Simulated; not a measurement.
# TaAl2: what a guessed cell relaxes into, part 3 of 4

The task: take a trial cell of TaAl2 to zero force and stress, then test the end with a random kick.

DFT PBE, scalar-relativistic, plane waves, PAW. Earlier steps stand in the parts before.

## 7. Kicked and relaxed without symmetry

Atoms are moved at random (σ = 0.05 Å a coordinate) and the cell is strained at random (σ = 1.5 % a component).

Contents of input.yaml:

```yaml
crystal:
  lattice:
    - [2.8420180455, 0.0175972808, -0.0073556869]
    - [0.0175972808, 2.746383379, 0.0099741067]
    - [-0.0351151054, 0.0476151055, 13.5954090231]
  atoms:
    - { symbol: Ta, position: [-0.0066838337, -0.0057870338, 0.0013269721] }
    - { symbol: Ta, position: [-0.0070786376, 1.88107e-05, 0.5021812495] }
    - { symbol: Al, position: [0.5035268081, 0.5270505728, 0.34755728] }
    - { symbol: Al, position: [0.4968300866, 0.5105180849, 0.8482556664] }
    - { symbol: Al, position: [0.4980363701, 0.4924537447, 0.1509913845] }
    - { symbol: Al, position: [0.5153692064, 0.4757458207, 0.6496874475] }
basis:
  ecutwfc: 420
kpoints:
  mp_grid: { grid: [8, 8, 2] }
hamiltonian:
  xc: pbe
scf:
  occupations: { method: gaussian, width: 0.2 }
  lower_state_search: "off"
output:
  forces: true
  stress: true
  eigenvalues: true
relax:
  adjacent_minimum: "off"
  f_tol: 0.025
  max_steps: 60
  cell: { stress_tol: 0.25 }
```

The run is started by

```sh
dft run input.yaml --threads 1 --pin off --max-ram 2560MiB --backend cpu --events-out ev --progress --plain --runs-dir out
```

The log of the run:

```text
Warning: RAYON_NUM_THREADS=1 ignored (pool sized by the plan → 1); use --threads N
[... 9 set-up lines as earlier in the session ...]
Crystal: 6 atoms, lattice volume = 106.110 Å³
Basis set: ecut = 420 eV, 2105 PW (Γ), exchange–correlation on 40×40×192 points (8 copies of the dense FFT grid, shifted against one another)
Bands: 25, of which v1, the nominal top of the filled ones, is band 19 counted from 1 (18 counted from 0)
Symmetry: 1 space group operations
Space group: P1 (ITA 1), of the structure as read, at distance tolerance 4.7e-5 Å
k-points: 68 of 128 (time reversal used)
[... 8 set-up lines as earlier in the session ...]
SCF iter   1: F=—  HF=-22015.283255 eV  |F-HF|=—  |Δ(HF+E_count)|=         —  Δρ=3.91e-3  dr2=1.80e-2  ethr=1.77e-3  ⟨swp⟩=6.6  Hψ=8449  notcnv=0
preconditioner: auto → Kerker (q_TF=auto, 2.299 Å⁻¹)  [metal: Δε(μ)=0.023 eV  Ē_g=5.474 eV  σ=0.200 eV  W_gap=0.07  n_scr=16 (ndim 8)  ℏωp=16.9 eV  f_vac=0.000  D(μ)=2.64/eV (n_scr^D=8)]
SCF iter   2: F=—  HF=-22015.280839 eV  |F-HF|=—  |Δ(HF+E_count)|=   2.42e-3  Δρ=2.21e-3  dr2=6.65e-3  ethr=4.73e-5  ⟨swp⟩=1.0  Hψ=2246  notcnv=0
SCF iter   3: F=—  HF=-22015.279528 eV  |F-HF|=—  |Δ(HF+E_count)|=   1.31e-3  Δρ=2.66e-4  dr2=2.02e-4  ethr=1.75e-5  ⟨swp⟩=2.2  Hψ=2269  notcnv=0
SCF iter   4: F=—  HF=-22015.279492 eV  |F-HF|=—  |Δ(HF+E_count)|=   3.67e-5  Δρ=7.26e-5  dr2=1.60e-5  ethr=5.31e-7  ⟨swp⟩=2.3  Hψ=2312  notcnv=0
SCF iter   5: F=—  HF=-22015.279471 eV  |F-HF|=—  |Δ(HF+E_count)|=   2.04e-5  Δρ=2.76e-5  dr2=1.62e-6  ethr=4.20e-8  ⟨swp⟩=2.2  Hψ=2257  notcnv=0
SCF iter   6: F=—  HF=-22015.279471 eV  |F-HF|=—  |Δ(HF+E_count)|=   2.52e-8  Δρ=8.26e-6  dr2=1.57e-7  ethr=4.25e-9  ⟨swp⟩=1.3  Hψ=1771  notcnv=0
SCF iter   7: F=-22015.279471 eV  HF=-22015.279471 eV  |F-HF|=3.98e-9  |Δ(HF+E_count)|=   9.53e-9  Δρ=1.76e-6  dr2=7.49e-9  ethr=2.63e-10  ⟨swp⟩=8.4  Hψ=6837  notcnv=0
SCF 1 converged in 7 iterations: F = -22015.279471 eV  dr2 = 7.49e-9
relax step   1: F+E_penalty+E_count = -22015.27947130 eV  Δ(F+E_penalty+E_count) = +0.000e0 eV  max|allowed force component| = 7.488e-1 eV/Å  Δτ_max = 0.0000 Å  P = +2.856 GPa  Ω = 106.110 Å³  (7 SCF iters, dr2 threshold 1.00e-7 eV, accepted)
Crystal: 6 atoms, lattice volume = 109.870 Å³
Basis set: ecut = 420 eV, 2157 PW (Γ), exchange–correlation on 40×40×192 points (8 copies of the dense FFT grid, shifted against one another)
[... 2 set-up lines as earlier in the session ...]
iter 1 solved again at ethr=1.25e-3 eV; its pass at ethr=3.10e-3 eV (dr2=4.75e-1 eV) is discarded
SCF iter   1: F=—  HF=-22015.410720 eV  |F-HF|=—  |Δ(HF+E_count)|=         —  Δρ=9.80e-3  dr2=4.76e-1  ethr=1.25e-3  ⟨swp⟩=1.0  Hψ=10645  notcnv=0
preconditioner: auto → Kerker (q_TF=auto, 2.286 Å⁻¹)  [metal: Δε(μ)=0.006 eV  Ē_g=5.326 eV  σ=0.200 eV  W_gap=0.02  n_scr=20 (ndim 8)  ℏωp=16.6 eV  f_vac=0.000  D(μ)=2.99/eV (n_scr^D=12)]
SCF iter   2: F=—  HF=-22015.358629 eV  |F-HF|=—  |Δ(HF+E_count)|=   5.21e-2  Δρ=5.31e-3  dr2=1.28e-1  ethr=1.25e-3  ⟨swp⟩=1.0  Hψ=1703  notcnv=0
SCF iter   3: F=—  HF=-22015.337036 eV  |F-HF|=—  |Δ(HF+E_count)|=   2.16e-2  Δρ=9.09e-4  dr2=4.02e-3  ethr=3.37e-4  ⟨swp⟩=2.1  Hψ=2155  notcnv=0
SCF iter   4: F=—  HF=-22015.336493 eV  |F-HF|=—  |Δ(HF+E_count)|=   5.43e-4  Δρ=2.61e-4  dr2=1.61e-4  ethr=1.06e-5  ⟨swp⟩=2.1  Hψ=2325  notcnv=0  defer=2
SCF iter   5: F=—  HF=-22015.336531 eV  |F-HF|=—  |Δ(HF+E_count)|=   3.76e-5  Δρ=9.06e-5  dr2=3.24e-5  ethr=4.24e-7  ⟨swp⟩=2.2  Hψ=2296  notcnv=0  defer=2
SCF iter   6: F=—  HF=-22015.336529 eV  |F-HF|=—  |Δ(HF+E_count)|=   1.79e-6  Δρ=2.54e-5  dr2=2.60e-6  ethr=8.53e-8  ⟨swp⟩=1.7  Hψ=1998  notcnv=0  defer=2
SCF iter   7: F=-22015.336529 eV  HF=-22015.336529 eV  |F-HF|=5.00e-8  |Δ(HF+E_count)|=   1.04e-7  Δρ=6.22e-6  dr2=1.16e-7  ethr=1.58e-9  ⟨swp⟩=7.6  Hψ=7750  notcnv=0
SCF 2 converged in 7 iterations: F = -22015.336529 eV  dr2 = 1.16e-7
relax step   2: F+E_penalty+E_count = -22015.33652905 eV  Δ(F+E_penalty+E_count) = -5.706e-2 eV  max|allowed force component| = 6.454e-1 eV/Å  Δτ_max = 0.0949 Å  P = -2.109 GPa  Ω = 109.870 Å³  energy of the carried Pulay correction = -1.452e-3 eV  (7 SCF iters, dr2 threshold 6.00e-7 eV, accepted)
Crystal: 6 atoms, lattice volume = 108.330 Å³
Basis set: ecut = 420 eV, 2131 PW (Γ), exchange–correlation on 40×40×192 points (8 copies of the dense FFT grid, shifted against one another)
iter 1 solved again at ethr=2.51e-4 eV; its pass at ethr=3.10e-3 eV (dr2=9.56e-2 eV) is discarded
SCF iter   1: F=—  HF=-22015.420372 eV  |F-HF|=—  |Δ(HF+E_count)|=         —  Δρ=4.14e-3  dr2=9.69e-2  ethr=2.51e-4  ⟨swp⟩=1.0  Hψ=9224  notcnv=0
preconditioner: auto → Kerker (q_TF=auto, 2.291 Å⁻¹)  [metal: Δε(μ)=0.013 eV  Ē_g=5.355 eV  σ=0.200 eV  W_gap=0.04  n_scr=20 (ndim 8)  ℏωp=16.7 eV  f_vac=0.000  D(μ)=2.85/eV (n_scr^D=8)]
SCF iter   2: F=—  HF=-22015.410479 eV  |F-HF|=—  |Δ(HF+E_count)|=   9.89e-3  Δρ=2.23e-3  dr2=2.73e-2  ethr=2.51e-4  ⟨swp⟩=1.0  Hψ=1700  notcnv=0
SCF iter   3: F=—  HF=-22015.406133 eV  |F-HF|=—  |Δ(HF+E_count)|=   4.35e-3  Δρ=3.71e-4  dr2=9.14e-4  ethr=7.19e-5  ⟨swp⟩=2.1  Hψ=2110  notcnv=0
SCF iter   4: F=—  HF=-22015.406000 eV  |F-HF|=—  |Δ(HF+E_count)|=   1.33e-4  Δρ=1.11e-4  dr2=2.68e-5  ethr=2.40e-6  ⟨swp⟩=2.2  Hψ=2268  notcnv=0
SCF iter   5: F=—  HF=-22015.405999 eV  |F-HF|=—  |Δ(HF+E_count)|=   2.85e-7  Δρ=3.29e-5  dr2=4.43e-6  ethr=7.05e-8  ⟨swp⟩=2.2  Hψ=2392  notcnv=0
SCF iter   6: F=-22015.405999 eV  HF=-22015.405999 eV  |F-HF|=4.01e-7  |Δ(HF+E_count)|=   2.10e-7  Δρ=1.12e-5  dr2=5.65e-7  ethr=1.58e-9  ⟨swp⟩=6.5  Hψ=8124  notcnv=0
SCF 3 converged in 6 iterations: F = -22015.405999 eV  dr2 = 5.65e-7
relax step   3: F+E_penalty+E_count = -22015.40599869 eV  Δ(F+E_penalty+E_count) = -6.947e-2 eV  max|allowed force component| = 5.106e-2 eV/Å  Δτ_max = 0.0462 Å  P = -0.371 GPa  Ω = 108.330 Å³  energy of the carried Pulay correction = -8.636e-4 eV  (6 SCF iters, dr2 threshold 6.00e-7 eV, accepted)
Crystal: 6 atoms, lattice volume = 107.734 Å³
Basis set: ecut = 420 eV, 2121 PW (Γ), exchange–correlation on 40×40×192 points (8 copies of the dense FFT grid, shifted against one another)
iter 1 solved again at ethr=5.03e-6 eV; its pass at ethr=3.10e-3 eV (dr2=1.91e-3 eV) is discarded
SCF iter   1: F=—  HF=-22015.413421 eV  |F-HF|=—  |Δ(HF+E_count)|=         —  Δρ=1.39e-3  dr2=1.98e-3  ethr=5.03e-6  ⟨swp⟩=2.2  Hψ=10406  notcnv=0
preconditioner: auto → Kerker (q_TF=auto, 2.293 Å⁻¹)  [metal: Δε(μ)=0.002 eV  Ē_g=5.395 eV  σ=0.200 eV  W_gap=0.01  n_scr=20 (ndim 8)  ℏωp=16.8 eV  f_vac=0.000  D(μ)=2.67/eV (n_scr^D=8)]
SCF iter   2: F=—  HF=-22015.413386 eV  |F-HF|=—  |Δ(HF+E_count)|=   3.51e-5  Δρ=8.38e-4  dr2=7.53e-4  ethr=5.03e-6  ⟨swp⟩=1.0  Hψ=1700  notcnv=0
SCF iter   3: F=—  HF=-22015.413368 eV  |F-HF|=—  |Δ(HF+E_count)|=   1.83e-5  Δρ=6.40e-5  dr2=4.02e-6  ethr=1.98e-6  ⟨swp⟩=2.1  Hψ=2247  notcnv=0
SCF iter   4: F=—  HF=-22015.413431 eV  |F-HF|=—  |Δ(HF+E_count)|=   6.34e-5  Δρ=1.54e-5  dr2=6.98e-7  ethr=1.58e-9  ⟨swp⟩=8.2  Hψ=8466  notcnv=0
SCF iter   5: F=-22015.413431 eV  HF=-22015.413431 eV  |F-HF|=5.74e-8  |Δ(HF+E_count)|=   3.68e-8  Δρ=4.65e-6  dr2=8.26e-8  ethr=1.58e-9  ⟨swp⟩=4.0  Hψ=5216  notcnv=0
SCF 4 converged in 5 iterations: F = -22015.413431 eV  dr2 = 8.26e-8
relax step   4: F+E_penalty+E_count = -22015.41343094 eV  Δ(F+E_penalty+E_count) = -7.432e-3 eV  max|allowed force component| = 2.175e-2 eV/Å  Δτ_max = 0.0138 Å  P = +0.139 GPa  Ω = 107.734 Å³  energy of the carried Pulay correction = -6.335e-4 eV  (5 SCF iters, dr2 threshold 6.00e-7 eV, accepted)
Crystal: 6 atoms, lattice volume = 106.226 Å³
Basis set: ecut = 420 eV, 2071 PW (Γ), exchange–correlation on 40×40×192 points (8 copies of the dense FFT grid, shifted against one another)
iter 1 solved again at ethr=4.41e-5 eV; its pass at ethr=3.10e-3 eV (dr2=1.68e-2 eV) is discarded
SCF iter   1: F=—  HF=-22015.403958 eV  |F-HF|=—  |Δ(HF+E_count)|=         —  Δρ=4.92e-3  dr2=1.70e-2  ethr=4.41e-5  ⟨swp⟩=1.4  Hψ=10735  notcnv=0
preconditioner: auto → Kerker (q_TF=auto, 2.299 Å⁻¹)  [metal: Δε(μ)=0.044 eV  Ē_g=5.465 eV  σ=0.200 eV  W_gap=0.12  n_scr=16 (ndim 8)  ℏωp=16.9 eV  f_vac=0.000  D(μ)=2.11/eV (n_scr^D=8)]
SCF iter   2: F=—  HF=-22015.404288 eV  |F-HF|=—  |Δ(HF+E_count)|=   3.30e-4  Δρ=2.94e-3  dr2=6.55e-3  ethr=4.41e-5  ⟨swp⟩=1.0  Hψ=1700  notcnv=0
SCF iter   3: F=—  HF=-22015.404404 eV  |F-HF|=—  |Δ(HF+E_count)|=   1.16e-4  Δρ=2.30e-4  dr2=5.38e-5  ethr=1.72e-5  ⟨swp⟩=1.6  Hψ=2080  notcnv=0
SCF iter   4: F=—  HF=-22015.404550 eV  |F-HF|=—  |Δ(HF+E_count)|=   1.46e-4  Δρ=4.61e-5  dr2=2.93e-6  ethr=1.42e-7  ⟨swp⟩=2.4  Hψ=2528  notcnv=0
SCF iter   5: F=-22015.404549 eV  HF=-22015.404550 eV  |F-HF|=3.45e-7  |Δ(HF+E_count)|=   2.03e-7  Δρ=1.10e-5  dr2=5.02e-7  ethr=1.58e-9  ⟨swp⟩=7.0  Hψ=7569  notcnv=0
SCF 5 converged in 5 iterations: F = -22015.404549 eV  dr2 = 5.02e-7
relax step   5: F+E_penalty+E_count = -22015.40454941 eV  Δ(F+E_penalty+E_count) = +8.882e-3 eV  max|allowed force component| = 1.542e-1 eV/Å  Δτ_max = 0.0452 Å  P = +1.329 GPa  Ω = 106.226 Å³  energy of the carried Pulay correction = -4.571e-5 eV  (5 SCF iters, dr2 threshold 6.00e-7 eV, rejected (line search))
Crystal: 6 atoms, lattice volume = 107.620 Å³
Basis set: ecut = 420 eV, 2123 PW (Γ), exchange–correlation on 40×40×192 points (8 copies of the dense FFT grid, shifted against one another)
iter 1 solved again at ethr=3.11e-5 eV; its pass at ethr=3.10e-3 eV (dr2=1.18e-2 eV) is discarded
SCF iter   1: F=—  HF=-22015.420671 eV  |F-HF|=—  |Δ(HF+E_count)|=         —  Δρ=3.47e-3  dr2=1.17e-2  ethr=3.11e-5  ⟨swp⟩=1.7  Hψ=10274  notcnv=0
preconditioner: auto → Kerker (q_TF=auto, 2.294 Å⁻¹)  [metal: Δε(μ)=0.002 eV  Ē_g=5.405 eV  σ=0.200 eV  W_gap=0.01  n_scr=20 (ndim 8)  ℏωp=16.8 eV  f_vac=0.000  D(μ)=2.59/eV (n_scr^D=8)]
SCF iter   2: F=—  HF=-22015.420419 eV  |F-HF|=—  |Δ(HF+E_count)|=   2.52e-4  Δρ=2.07e-3  dr2=4.28e-3  ethr=3.09e-5  ⟨swp⟩=1.0  Hψ=1700  notcnv=0
SCF iter   3: F=—  HF=-22015.420264 eV  |F-HF|=—  |Δ(HF+E_count)|=   1.55e-4  Δρ=1.72e-4  dr2=4.71e-5  ethr=1.13e-5  ⟨swp⟩=2.0  Hψ=2216  notcnv=0
SCF iter   4: F=—  HF=-22015.420396 eV  |F-HF|=—  |Δ(HF+E_count)|=   1.32e-4  Δρ=5.26e-5  dr2=3.52e-6  ethr=1.24e-7  ⟨swp⟩=2.4  Hψ=2397  notcnv=0
SCF iter   5: F=—  HF=-22015.420396 eV  |F-HF|=—  |Δ(HF+E_count)|=   1.28e-7  Δρ=1.22e-5  dr2=5.49e-7  ethr=9.25e-9  ⟨swp⟩=2.3  Hψ=2514  notcnv=0
SCF iter   6: F=—  HF=-22015.420396 eV  |F-HF|=—  |Δ(HF+E_count)|=   2.47e-8  Δρ=4.04e-6  dr2=9.73e-8  ethr=1.44e-9  ⟨swp⟩=1.7  Hψ=1971  notcnv=0
SCF iter   7: F=—  HF=-22015.420396 eV  |F-HF|=—  |Δ(HF+E_count)|=   3.35e-9  Δρ=1.50e-6  dr2=7.91e-9  ethr=2.56e-10  ⟨swp⟩=1.3  Hψ=1785  notcnv=0
SCF iter   8: F=-22015.420396 eV  HF=-22015.420396 eV  |F-HF|=4.37e-11  |Δ(HF+E_count)|=  1.06e-10  Δρ=3.69e-7  dr2=2.35e-10  ethr=3.95e-12  ⟨swp⟩=6.1  Hψ=6189  notcnv=0
SCF 6 converged in 8 iterations: F = -22015.420396 eV  dr2 = 2.35e-10
relax step   6: F+E_penalty+E_count = -22015.42039585 eV  Δ(F+E_penalty+E_count) = -6.965e-3 eV  max|allowed force component| = 4.292e-2 eV/Å  Δτ_max = 0.0231 Å  P = +0.130 GPa  Ω = 107.620 Å³  energy of the carried Pulay correction = -5.893e-4 eV  (8 SCF iters, accepted)
Crystal: 6 atoms, lattice volume = 107.670 Å³
Basis set: ecut = 420 eV, 2117 PW (Γ), exchange–correlation on 40×40×192 points (8 copies of the dense FFT grid, shifted against one another)
iter 1 solved again at ethr=3.95e-6 eV; its pass at ethr=3.10e-3 eV (dr2=1.50e-3 eV) is discarded
SCF iter   1: F=—  HF=-22015.423562 eV  |F-HF|=—  |Δ(HF+E_count)|=         —  Δρ=1.57e-3  dr2=1.64e-3  ethr=3.95e-6  ⟨swp⟩=2.2  Hψ=10485  notcnv=0
preconditioner: auto → Kerker (q_TF=auto, 2.294 Å⁻¹)  [metal: Δε(μ)=0.019 eV  Ē_g=5.406 eV  σ=0.200 eV  W_gap=0.05  n_scr=20 (ndim 8)  ℏωp=16.8 eV  f_vac=0.000  D(μ)=2.52/eV (n_scr^D=8)]
SCF iter   2: F=—  HF=-22015.423589 eV  |F-HF|=—  |Δ(HF+E_count)|=   2.74e-5  Δρ=9.40e-4  dr2=6.26e-4  ethr=3.95e-6  ⟨swp⟩=1.0  Hψ=1700  notcnv=0
SCF iter   3: F=—  HF=-22015.423604 eV  |F-HF|=—  |Δ(HF+E_count)|=   1.46e-5  Δρ=7.26e-5  dr2=4.54e-6  ethr=1.65e-6  ⟨swp⟩=1.3  Hψ=1862  notcnv=0
SCF iter   4: F=—  HF=-22015.423738 eV  |F-HF|=—  |Δ(HF+E_count)|=   1.35e-4  Δρ=1.63e-5  dr2=2.49e-7  ethr=1.50e-9  ⟨swp⟩=8.7  Hψ=8717  notcnv=0
SCF iter   5: F=-22015.423738 eV  HF=-22015.423738 eV  |F-HF|=1.46e-8  |Δ(HF+E_count)|=   1.89e-8  Δρ=3.10e-6  dr2=2.50e-8  ethr=6.56e-10  ⟨swp⟩=2.7  Hψ=5733  notcnv=0
SCF 7 converged in 5 iterations: F = -22015.423738 eV  dr2 = 2.50e-8
relax step   7: F+E_penalty+E_count = -22015.42373806 eV  Δ(F+E_penalty+E_count) = -3.342e-3 eV  max|allowed force component| = 2.492e-3 eV/Å  Δτ_max = 0.0190 Å  P = -0.022 GPa  Ω = 107.670 Å³  energy of the carried Pulay correction = -6.088e-4 eV  (5 SCF iters, dr2 threshold 5.72e-7 eV, accepted)
Initial wavefunctions: pseudopotential atomic-orbital guess (no wavefunctions were taken with the density)
iter 1 solved again at ethr=5.95e-8 eV; its pass at ethr=3.10e-3 eV (dr2=2.26e-5 eV) is discarded
SCF iter   1: F=—  HF=-22015.425476 eV  |F-HF|=—  |Δ(HF+E_count)|=         —  Δρ=2.21e-4  dr2=1.85e-6  ethr=5.95e-8  ⟨swp⟩=3.3  Hψ=13066  notcnv=0
preconditioner: auto → Kerker (q_TF=auto, 2.294 Å⁻¹)  [metal: Δε(μ)=0.010 eV  Ē_g=5.407 eV  σ=0.200 eV  W_gap=0.03  n_scr=20 (ndim 8)  ℏωp=16.8 eV  f_vac=0.000  D(μ)=2.52/eV (n_scr^D=8)]
SCF iter   2: F=—  HF=-22015.425697 eV  |F-HF|=—  |Δ(HF+E_count)|=   2.21e-4  Δρ=1.13e-4  dr2=4.92e-7  ethr=4.88e-9  ⟨swp⟩=2.0  Hψ=2438  notcnv=0
SCF iter   3: F=—  HF=-22015.425727 eV  |F-HF|=—  |Δ(HF+E_count)|=   2.97e-5  Δρ=2.27e-6  dr2=6.77e-9  ethr=1.30e-9  ⟨swp⟩=2.1  Hψ=2547  notcnv=0
SCF iter   4: F=-22015.425727 eV  HF=-22015.425727 eV  |F-HF|=1.46e-10  |Δ(HF+E_count)|=   2.62e-9  Δρ=8.23e-7  dr2=8.04e-10  ethr=3.95e-12  ⟨swp⟩=6.8  Hψ=6957  notcnv=0
SCF 8 converged in 4 iterations: F = -22015.425727 eV  dr2 = 8.04e-10
relax step   8: F+E_penalty+E_count = -22015.42572695 eV  Δ(F+E_penalty+E_count) = -1.989e-3 eV  max|allowed force component| = 2.518e-3 eV/Å  Δτ_max = 0.0000 Å  P = -0.000 GPa  Ω = 107.670 Å³  stress off target by 8.27e-2 GPa  SCF on the basis re-selected at this cell (its energy is not comparable with the rows above)  (4 SCF iters)
basis re-selected at this cell: Δ(F+E_penalty+E_count) = -1.989e-3 eV, ΔP = +0.021 GPa vs the last step (what re-selecting the basis moved, of the pressure what is left beyond the Pulay correction that the steps carried, after the strain that the cell walked since its last selection, with what the two solves' SCF thresholds leave and, on support functions, any second-order correction that the steps lacked; it is no measure of the basis error at this ecutwfc). This SCF's stress stands 8.27e-2 GPa from its target on what of the cell is left free (relax.cell.stress_tol is 2.50e-1 GPa) and its largest allowed force component is 2.52e-3 eV/Å (relax.f_tol is 2.50e-2 eV/Å): within both
SCF converged after 4 iterations
Free energy (F): -22015.425727 eV
Harris-Foulkes:  -22015.425727 eV  (|F-HF|=1.46e-10)
Internal energy: -22015.375418 eV  (E = F + TS)
E sigma→0 (E₀):  -22015.400573 eV
Entropy (-TS):   -0.050309 eV (-8.385 meV/atom)
Fermi energy:    10.787292 eV
--- Per-component energies (eV) ---
  E_band       = -343.505212
  E_kinetic    = 822.388729
  E_local      = -2829.121268  (includes V_loc(G=0)·N_el)
  E_nonlocal   = 72.044763
  E_hartree    = 1177.937887
  E_xc         = -595.179510
  E_vxc        = -523.034864  (∫ρ·V_xc dr)
  E_paw        = -18663.559554  (= ΣΔE_a)
  E_vpaw       = -241.658036  (= ΣTr[D̂ρ^β])
  E_aug_tail   = 0.000283  (compensation charges beyond the density's cutoff)
  E_ewald      = -1999.886749
  E_smearing   = -0.050309  (= −TS)
  E_closure    = -0.000000  (closes the sum)
  Σ components = -22015.425727   (vs F -22015.425727, Δ=0.00e0)
--- Forces (eV/Å), atoms counted from 1 ---
  atom   1  Ta    -0.00009301     0.00021398    -0.00251836
  atom   2  Ta    -0.00019333    -0.00057747     0.00132578
  atom   3  Al     0.00123875    -0.00029967     0.00131292
  atom   4  Al     0.00030454    -0.00117957     0.00164843
  atom   5  Al    -0.00044084     0.00015689    -0.00079106
  atom   6  Al    -0.00081611     0.00168582    -0.00097711
  max |Σ_I F_I| component: 5.95e-7 eV/Å
--- Stress (GPa, compression-positive) ---
       -0.013707       0.057293      -0.013183
        0.057294       0.048259       0.014135
       -0.013183       0.014135      -0.036027
  P = ⅓ Tr σ = -0.0005 GPa (-0.005 kbar)
--- Band table (eV; the first three rows and the last of 68) ---
  k-point 0: bands = ["-56.7852", "-56.7852", "-23.4350", "-23.4350", "-22.9198", "-22.9198", "-22.8163", "-22.8162", "1.1179", "1.9102", "2.1799", "4.2523", "4.9157", "7.0816", "8.5054", "8.5076", "8.7455", "9.4940", "13.0742", "13.0954", "13.6996", "13.7094", "13.7308", "14.1864", "15.9060"]
  k-point 1: bands = ["-56.7852", "-56.7852", "-23.4350", "-23.4350", "-22.9198", "-22.9198", "-22.8163", "-22.8162", "1.3483", "1.3485", "3.1380", "3.1381", "6.1481", "6.1487", "8.5065", "8.5065", "9.2154", "9.2164", "13.0847", "13.0847", "13.7200", "13.7200", "13.9311", "13.9338", "15.9125"]
  k-point 2: bands = ["-56.7764", "-56.7764", "-23.4186", "-23.4185", "-23.0223", "-23.0223", "-22.8441", "-22.8441", "1.4536", "2.2832", "2.4329", "4.4350", "5.3075", "7.4429", "8.6964", "8.7801", "8.8103", "9.7158", "11.9669", "12.5346", "13.5580", "13.5668", "13.8003", "15.1384", "15.1714"]
  k-point 67: bands = ["-56.6676", "-56.6676", "-23.6905", "-23.6905", "-23.6153", "-23.6153", "-23.2196", "-23.2196", "6.1507", "6.1507", "7.7423", "7.7425", "8.5958", "8.5959", "9.9773", "9.9775", "10.2755", "10.2755", "10.9728", "10.9730", "11.3754", "11.3754", "13.3042", "13.3046", "13.5043"]
--- Relaxed structure (7 steps of the walk, 6 accepted, 1 SCFs on fresh bases) ---
  F+E_penalty+E_count = -22015.42572695 eV   max|allowed force component| = 2.518e-3 eV/Å   (the final SCF, on the basis selected at the relaxed cell)
  cell:  # Å, volume = 107.6699 Å³
    - [2.823074601984306, 0.12977577926239955, 0.0001175294565874804]
    - [0.125413556027103, 2.8223918402752557, 4.883506812917819e-5]
    - [0.002911560434620257, -0.0016238272047055663, 13.540753902631629]
  atoms:
    - { symbol: Ta, position: [-0.003344223889871447, -0.0029410816235566116, 1.988590232498092e-5] }
    - { symbol: Ta, position: [0.0033643760099113266, 0.002964655073301024, 0.49998600259475107] }
    - { symbol: Al, position: [0.5043532607896085, 0.5038381082462278, 0.3468037768246818] }
    - { symbol: Al, position: [0.4958779113972777, 0.4962519343723542, 0.8468156170074874] }
    - { symbol: Al, position: [0.49554430942468736, 0.49618351940265815, 0.15319430890072938] }
    - { symbol: Al, position: [0.5042043661683866, 0.5037028645290156, 0.6531804087700249] }
```

Run time: 2.4 min. Hardware: 1 thread of Intel Xeon Platinum 8375C at 2.90GHz (Ice Lake), shared host; peak memory 0.46 GiB.

Step by step:

| step | energy from step 1 (eV/cell) | largest force component (eV/Å) | pressure (GPa) | volume (Å³) |
| --- | --- | --- | --- | --- |
| 1 | 0.0000 | 0.7488 | 2.86 | 106.11 |
| 2 | -0.0571 | 0.6454 | -2.11 | 109.87 |
| 3 | -0.1265 | 0.0511 | -0.37 | 108.33 |
| 4 | -0.1340 | 0.0218 | 0.14 | 107.73 |
| 5 | -0.1251 | 0.1542 | 1.33 | 106.23 |
| 6 | -0.1409 | 0.0429 | 0.13 | 107.62 |
| 7 | -0.1443 | 0.0025 | -0.02 | 107.67 |
| 8 | -0.1463 | 0.0025 | 0.00 | 107.67 |

Step 1 is the start. Step 8 repeats the geometry before it on a plane-wave basis chosen anew for that cell, so its energy need not be comparable with the rows above. Step 5 was tried and not accepted.

|  | before | after | change |
| --- | --- | --- | --- |
| a (Å) | 2.842 | 2.826 | -0.6 % |
| b (Å) | 2.746 | 2.825 | +2.9 % |
| c (Å) | 13.596 | 13.541 | -0.4 % |
| α (°) | 89.59 | 90.01 | +0.5 % |
| β (°) | 90.30 | 89.99 | -0.3 % |
| γ (°) | 89.28 | 84.82 | -5.0 % |
| volume (Å³/atom) | 17.68 | 17.94 | +1.5 % |
| shortest distance (Å) | 2.675 | 2.622 | -2.0 % |
| space group (0.01 Å) | P1 | Cmcm | changed |

Change from the reference: -4.0 meV/atom, -0.3 % in volume. At a tolerance of 0.1 Å, which suits this loose relaxation, its space group is Cmmm. The end is relaxed again on a finer mesh, to see whether the gain is real. In a metal a coarse mesh leaves noise of tens of meV/atom between unlike cells.

(Continued in part 4 of 4.)
